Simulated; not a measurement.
# C₁₁H₁₄O₃S: one molecule under many settings

Aim: run C₁₁H₁₄O₃S under a spread of inputs, and see what each costs and gives.

Method: the settings change from run to run; program: unnamed code, Gaussian basis.

4 further runs of the same task are left out: 4 that didn't finish.

### Step 1. The geometry

An earlier PBE0-D4/def2-SVP relaxation fixed the geometry.

SMILES `CC(C)(C(=O)c1ccccc1)S(C)(=O)=O`, 29 atoms, charge 0, spin multiplicity 1.

Atoms are counted from 1 here; the program's logs count them from 0.

Bond lengths: C1–C2 1.525 Å, C1–H16 1.097 Å, C1–H17 1.099 Å, C1–H18 1.101 Å, C2–C3 1.526 Å, C2–C4 1.544 Å, C2–S12 1.847 Å, C3–H19 1.098 Å, C3–H20 1.096 Å, C3–H21 1.100 Å, C4–O5 1.213 Å, C4–C6 1.491 Å, C6–C7 1.401 Å, C6–C11 1.402 Å, C7–C8 1.392 Å, C7–H22 1.091 Å, C8–C9 1.394 Å, C8–H23 1.092 Å and more. Angles: C2–C1–H16 111.5°, C2–C1–H17 109.8°, C2–C1–H18 109.2°, H16–C1–H17 110.3°, H16–C1–H18 107.6°, H17–C1–H18 108.4°, C1–C2–C3 110.6°, C1–C2–C4 109.5°, C1–C2–S12 108.2°, C3–C2–C4 115.6°, C3–C2–S12 104.8°, C4–C2–S12 107.7°, C2–C3–H19 109.4°, C2–C3–H20 112.9°, C2–C3–H21 109.3°, H19–C3–H20 108.2°, H19–C3–H21 108.9°, H20–C3–H21 108.0° and more.

### Step 2. wB97X-V/def2-SVP

Set apart from the defaults: atoms shaken by 0.08 Å, finite nuclei, relativity set to none, the search for lower states set to light.

in.yaml reads:

```yaml
crystal:
  periodic: [false, false, false]
  atoms:
    - {symbol: C, position_ang: [-1.900355, 1.031854, 1.492182]}
    - {symbol: C, position_ang: [-1.139230, -0.069615, 0.701879]}
    - {symbol: C, position_ang: [-0.382080, -0.952648, 1.752965]}
    - {symbol: C, position_ang: [-0.075380, 0.805950, -0.226505]}
    - {symbol: O, position_ang: [-0.558589, 1.801307, -0.603209]}
    - {symbol: C, position_ang: [1.221202, 0.367307, -0.475679]}
    - {symbol: C, position_ang: [1.548579, -0.956363, -0.661396]}
    - {symbol: C, position_ang: [3.050033, -1.227871, -0.978203]}
    - {symbol: C, position_ang: [3.885478, -0.231112, -0.965795]}
    - {symbol: C, position_ang: [3.687540, 1.087206, -0.602202]}
    - {symbol: C, position_ang: [2.400109, 1.478930, -0.421699]}
    - {symbol: S, position_ang: [-2.358094, -0.982200, -0.261583]}
    - {symbol: C, position_ang: [-3.205424, 0.223492, -1.294611]}
    - {symbol: O, position_ang: [-1.299084, -1.755963, -1.304994]}
    - {symbol: O, position_ang: [-3.187214, -1.657443, 0.576506]}
    - {symbol: H, position_ang: [-2.412293, 1.810875, 0.844833]}
    - {symbol: H, position_ang: [-2.819479, 0.482247, 2.104645]}
    - {symbol: H, position_ang: [-1.242368, 1.451234, 2.397994]}
    - {symbol: H, position_ang: [-1.344627, -1.411361, 2.321133]}
    - {symbol: H, position_ang: [0.102850, -1.649875, 1.200529]}
    - {symbol: H, position_ang: [0.442496, -0.494701, 2.394204]}
    - {symbol: H, position_ang: [0.701952, -1.667176, -0.735664]}
    - {symbol: H, position_ang: [3.212663, -2.315272, -1.445577]}
    - {symbol: H, position_ang: [4.960039, -0.396718, -1.027309]}
    - {symbol: H, position_ang: [4.425274, 2.009481, -0.611719]}
    - {symbol: H, position_ang: [2.117568, 2.294709, -0.118684]}
    - {symbol: H, position_ang: [-3.705670, -0.567813, -2.052488]}
    - {symbol: H, position_ang: [-3.740172, 0.517567, -0.562978]}
    - {symbol: H, position_ang: [-2.391167, 0.878601, -1.711408]}
basis:
  gaussian: {orbitals: def2-SVP, nuclear_model: gaussian}
hamiltonian: {xc: {name: wB97X-V}, pseudopotentials: {relativity: none}}
scf: {lower_state_search: light}
```

Launch:

```sh
dft run in.yaml --threads 4 --pin off --events-out ev --progress --plain --max-ram 6963MiB
```

The program printed:

```text
Functional definition: wB97X-V
  name "wB97X-V"
  cite "Mardirossian & Head-Gordon, Phys. Chem. Chem. Phys. 16, 9904 (2014) doi:10.1039/C3CP54374A"
  cite "Becke, J. Chem. Phys. 107, 8554 (1997) doi:10.1063/1.475007"
  cite "Vydrov & Van Voorhis, J. Chem. Phys. 133, 244103 (2010) doi:10.1063/1.3521275"
  parameter omega = 0.3/bohr
  parameter cx = 0.167
  parameter cx1 = 0.603
  parameter cx2 = 1.194
  parameter css0 = 0.556
  parameter css1 = -0.257
  parameter cos0 = 1.219
  parameter cos1 = -1.850
  parameter b = 6.0
  parameter c = 0.01
  exchange = spin_sum(e_x_unif_sr(omega)*poly(b97_u_x, 1 - cx, cx1, cx2)) + cx*exact_x_sr(omega) + exact_x_lr(omega)
  correlation = spin_sum(e_c_pw_same_spin*poly(b97_u_same, css0, css1))
      + integral(e_c_pw_opposite_spin*poly(b97_u_opposite, cos0, cos1)) + vv10(b, c)
3184 factors; their error is unknown
720 factors; integrals over basis functions are off by at most 7.3e-6 eV
mean field evaluation 1: about -28565.9963 eV, gradient 8.4e1 eV
mean field evaluation 2: about -28561.6664 eV, gradient 1.0e2 eV
mean field evaluation 4: about -28580.2583 eV, gradient 5.5e0 eV
mean field evaluation 8: about -28580.3383 eV, gradient 4.8e-1 eV
mean field evaluation 16: about -28580.2886 eV, gradient 1.1e-3 eV
mean field -28580.28858483 eV, -1050.3062330771 hartree, gradient 5.7e-5 eV, S^2 0.000000; 0 other end points of the search recorded, 0 dependent functions left out
reference -28580.28858230 eV, -1050.3062329841 hartree; 60, 60 occupied and 224, 224 virtual orbitals, 3184 factors
Total energy: -28580.28858230 eV, -1050.3062329841 hartree
```

Wall time 42 s (4 threads of AMD EPYC 7R43, shared host); peak memory 1.8 GiB.

### Step 3. r2SCAN50/def2-SVPD

This run has D3(BJ) with three-body dispersion, the search for lower states set to full.

in.yaml reads:

```yaml
crystal:
  periodic: [false, false, false]
  atoms:
    - {symbol: C, position_ang: [-1.963944, 0.992800, 1.567275]}
    - {symbol: C, position_ang: [-1.082594, 0.030097, 0.778035]}
    - {symbol: C, position_ang: [-0.402576, -0.964421, 1.714191]}
    - {symbol: C, position_ang: [-0.138821, 0.831864, -0.144359]}
    - {symbol: O, position_ang: [-0.540362, 1.876429, -0.612441]}
    - {symbol: C, position_ang: [1.267197, 0.401362, -0.393096]}
    - {symbol: C, position_ang: [1.637030, -0.913126, -0.706011]}
    - {symbol: C, position_ang: [2.970623, -1.210393, -0.974049]}
    - {symbol: C, position_ang: [3.942017, -0.212223, -0.914333]}
    - {symbol: C, position_ang: [3.575434, 1.100181, -0.616104]}
    - {symbol: C, position_ang: [2.241559, 1.408889, -0.374583]}
    - {symbol: S, position_ang: [-2.174755, -1.001607, -0.295680]}
    - {symbol: C, position_ang: [-3.129822, 0.131881, -1.282953]}
    - {symbol: O, position_ang: [-1.306847, -1.752814, -1.208229]}
    - {symbol: O, position_ang: [-3.093559, -1.718633, 0.588069]}
    - {symbol: H, position_ang: [-2.369867, 1.784942, 0.926260]}
    - {symbol: H, position_ang: [-2.780524, 0.437891, 2.050343]}
    - {symbol: H, position_ang: [-1.360731, 1.475017, 2.351433]}
    - {symbol: H, position_ang: [-1.150075, -1.397510, 2.392692]}
    - {symbol: H, position_ang: [0.090700, -1.784765, 1.180676]}
    - {symbol: H, position_ang: [0.358349, -0.440379, 2.311360]}
    - {symbol: H, position_ang: [0.868212, -1.681681, -0.800318]}
    - {symbol: H, position_ang: [3.251400, -2.232381, -1.238673]}
    - {symbol: H, position_ang: [4.988824, -0.455485, -1.112593]}
    - {symbol: H, position_ang: [4.331888, 1.887394, -0.581036]}
    - {symbol: H, position_ang: [1.933816, 2.435511, -0.164991]}
    - {symbol: H, position_ang: [-3.661573, -0.517345, -1.991640]}
    - {symbol: H, position_ang: [-3.840766, 0.664981, -0.641769]}
    - {symbol: H, position_ang: [-2.460242, 0.823515, -1.807496]}
basis:
  gaussian: {orbitals: def2-SVPD}
hamiltonian: {xc: {name: r2SCAN50}, dispersion: d3bjatm}
scf: {lower_state_search: full}
```

Launched as before.

The program printed, shortened:

```text
Functional definition: r2SCAN50
  name "r2SCAN50"
  cite "Bursch, Neugebauer, Ehlert & Grimme, J. Chem. Phys. 156, 134105 (2022) doi:10.1063/5.0086040"
  cite "Furness, Kaplan, Ning, Perdew & Sun, J. Phys. Chem. Lett. 11, 8208 (2020) doi:10.1021/acs.jpclett.0c02405"
  cite "Furness, Kaplan, Ning, Perdew & Sun, J. Phys. Chem. Lett. 11, 9248 (2020) doi:10.1021/acs.jpclett.0c03077"
  parent r2scan
[...]
3950 factors; their error is unknown
[...]
mean field -28579.92280483 eV, -1050.2927909101 hartree, gradient 1.4e-5 eV, S^2 0.000000; 0 other end points of the search recorded, 0 dependent functions left out
reference -28579.92282061 eV, -1050.2927914898 hartree; 60, 60 occupied and 368, 368 virtual orbitals, 3950 factors
Total energy: -28580.34085286 eV, -1050.3081538919 hartree
```

It took 77 s on 4 threads of AMD EPYC 7R43, shared host; peak memory 1.9 GiB.

### Step 4. r2SCAN0/6-31++G**

This run has D4 dispersion, relativity set to scalar.

Edit in.yaml of step 3 so:

```diff
@@ -33,4 +33,4 @@
 basis:
-  gaussian: {orbitals: def2-SVPD}
-hamiltonian: {xc: {name: r2SCAN50}, dispersion: d3bjatm}
-scf: {lower_state_search: full}
+  gaussian: {orbitals: "6-31++G**"}
+hamiltonian: {xc: {name: r2SCAN0}, dispersion: d4, pseudopotentials: {relativity: scalar}}
+scf: {omitted_lower_state_checks: [starts]}
```

Same command.

The program printed, shortened:

```text
Functional definition: r2SCAN0
  name "r2SCAN0"
  cite "Bursch, Neugebauer, Ehlert & Grimme, J. Chem. Phys. 156, 134105 (2022) doi:10.1063/5.0086040"
  cite "Furness, Kaplan, Ning, Perdew & Sun, J. Phys. Chem. Lett. 11, 8208 (2020) doi:10.1021/acs.jpclett.0c02405"
  cite "Furness, Kaplan, Ning, Perdew & Sun, J. Phys. Chem. Lett. 11, 9248 (2020) doi:10.1021/acs.jpclett.0c03077"
  parent r2scan
[...]
3820 factors; their error is unknown
[...]
mean field -28632.57175064 eV, -1052.2276039818 hartree, gradient 3.3e-5 eV, S^2 0.000000; 0 other end points of the search recorded, 0 dependent functions left out
reference -28632.57180128 eV, -1052.2276058430 hartree; 60, 60 occupied and 313, 313 virtual orbitals, 3820 factors
Total energy: -28632.92733270 eV, -1052.2406713817 hartree
Relativity: scalar
Checks for a lower state left out: starts
```

Wall time 64 s (4 threads of AMD EPYC 7R43, shared host); peak memory 1.6 GiB.

### Step 5. The runs in one table

| level | charge | multiplicity | geometry | functions | energy (eV) | time |
| --- | --- | --- | --- | --- | --- | --- |
| wB97X-V/def2-SVP | 0 | 1 | shaken | 284 | -28580.289 | 42 s |
| r2SCAN50/def2-SVPD | 0 | 1 | relaxed | 428 | -28580.341 | 77 s |
| r2SCAN0/6-31++G** | 0 | 1 | relaxed | 373 | -28632.927 | 64 s |

### Step 6. Summary of results

| quantity | value |
| --- | --- |
| runs | 3 |
| quickest | wB97X-V/def2-SVP, 42 s |
| slowest | r2SCAN50/def2-SVPD, 77 s |
| spread of total energies, same state and geometry | 52.6 eV |

**Reading.** The times lie within a factor of two. The totals spread over 53 eV; they can't be compared across methods or bases. Some of these runs are scalar-relativistic and others not, which shifts the totals of all-electron atoms past neon by eV; core potentials, where a basis has them, take the core out of the total altogether.
